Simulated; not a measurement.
# Mo (P6/mmm): phonon calculation by linear response, by script

What are the phonon frequencies of Mo (P6/mmm)? Aim: a phonon calculation by linear response, for Mo (P6/mmm), run from a script.

Program: the Python package of the program. Level of theory: DFT LDA, plane waves, PAW. These are calculated values, not measurements.

**1. Starting point**

It takes space group P6/mmm (No. 191, hexagonal). Conventional cell: a = 2.736 Å, b = 2.736 Å, c = 2.555 Å, α = 90.00°, β = 90.00°, γ = 120.00°. Mo (site symmetry 6/mmm) has 8 Mo at 2.56 to 2.74 Å as nearest neighbours.

mo.extxyz, read by the script:

```xyz
1
Lattice="2.7355104 0.0 0.0 -1.3677552 2.3690215 0.0 0.0 0.0 2.5551807" Properties=species:S:1:pos:R:3 pbc="T T T"
Mo    0.00000000    0.00000000    1.27759035
```

**2. The script**

Contents of mo_dfpt.py:

```python
from dataclasses import dataclass
from pathlib import Path

import dft as az
import numpy as np


@dataclass
class RunConfig:
    cutoff_ev: int = 550
    occupations: str = "Gaussian"
    mesh: tuple[int, ...] = (14, 14, 12)


cfg = RunConfig()

crystal = az.Crystal.from_extxyz("mo.extxyz")

base = crystal.calculation()
base = base.functional(az.Functional.LDA)
base = base.basis(cfg.cutoff_ev)
base = base.occupations(cfg.occupations).kpoints(*cfg.mesh)
base = base.phonons("dfpt", points=[(0, 0, 0), (0, 0, 0.5), (0.5, 0.5, 0.5)])
out = base.run(threads=1, pin="off", runs_dir="runs")
ph = out.phonons

for q in ph.qpoints:
    print("q =", np.round(q.q_frac, 3), "1/cm:", " ".join(f"{w:.1f}" for w in q.omega_inv_cm))
```

**3. The input behind the calls**

The engine receives this input:

```yaml
crystal:
  lattice:
    - [2.7355104, 0.0, 0.0]
    - [-1.3677552, 2.3690215, 0.0]
    - [0.0, 0.0, 2.5551807]
  atoms:
    - { symbol: Mo, position: [0.0, 0.0, 0.5] }
basis:
  ecutwfc: 550.0
kpoints:
  mp_grid:
    grid: [14, 14, 12]
hamiltonian:
  xc: lda
scf:
  occupations:
    method: gaussian
phonons:
  method: dfpt
  qpoints:
    - [0.0, 0.0, 0.0]
    - [0.0, 0.0, 0.5]
    - [0.5, 0.5, 0.5]
```

**4. The run**

On the command line:

```console
> python mo_dfpt.py
```

The program printed:

```text
RunWarning: eigensolver did not converge (k=100): 1 band(s) unlocked after 20 sweeps at ethr=1.00e-12 eV (lowest unlocked band 10, counted from 0; max residual 4.90e-6 eV among the unlocked bands, 4.90e-6 eV over every band); it also stands for any lines of this kind, at other spin channels or k-points, that are folded behind it: those get no warning and are in no list of notices (the docstring [...]
q = [0. 0. 0.] 1/cm: -0.0 -0.0 0.0
q = [0.  0.  0.5] 1/cm: -156.6 -156.6 170.1
q = [0.5 0.5 0.5] 1/cm: -67.0 169.5 261.8
```

(Warnings from the package without file and line, shortened.)

It took 51 s on 1 thread of Arm Neoverse V2, shared host; peak memory 0.73 GiB.

**5. Size and end state of the run**

From the engine's report, whether the script printed it or not:

| item | value |
| --- | --- |
| SCF cycles in all | 8 |
| k-points solved | 168 |
| plane waves | 465 |
| bands | 11 |
| valence electrons | 14 |
| free energy (eV) | -4841.94142 |
| Fermi level (eV) | 19.315 |
| lowest empty less highest filled level on the mesh, by band count (eV) | -1.848 |

**6. The modes**

Frequencies in cm⁻¹ (negative: imaginary):

| q | frequencies |
| --- | --- |
| 0.000 0.000 0.000 | 0 0 0 |
| 0.000 0.000 0.500 | -157 -157 170 |
| 0.500 0.500 0.500 | -67 169 262 |

**7. What came out**

| quantity | value |
| --- | --- |
| free energy | -4841.9414 eV |
| gap on the mesh | none |
| highest frequency | 262 cm⁻¹ |
| lowest frequency | -157 cm⁻¹ |

**Reading.** A mode is imaginary (157i cm⁻¹), so the structure as given is not at a minimum, or not relaxed at these settings. Filled and empty levels meet on the mesh: no gap at this level. What to keep in mind:
- The cell isn't relaxed first, so the values belong to this volume.
- A negative frequency stands for an imaginary mode.
- This isn't the structure that Mo takes at ambient conditions.
- The structure is taken as given; imaginary modes can come from an unrelaxed or unstable start. Phonons of metals also depend on mesh and smearing. Whether this is the phase that is stable at ambient conditions was not tested.
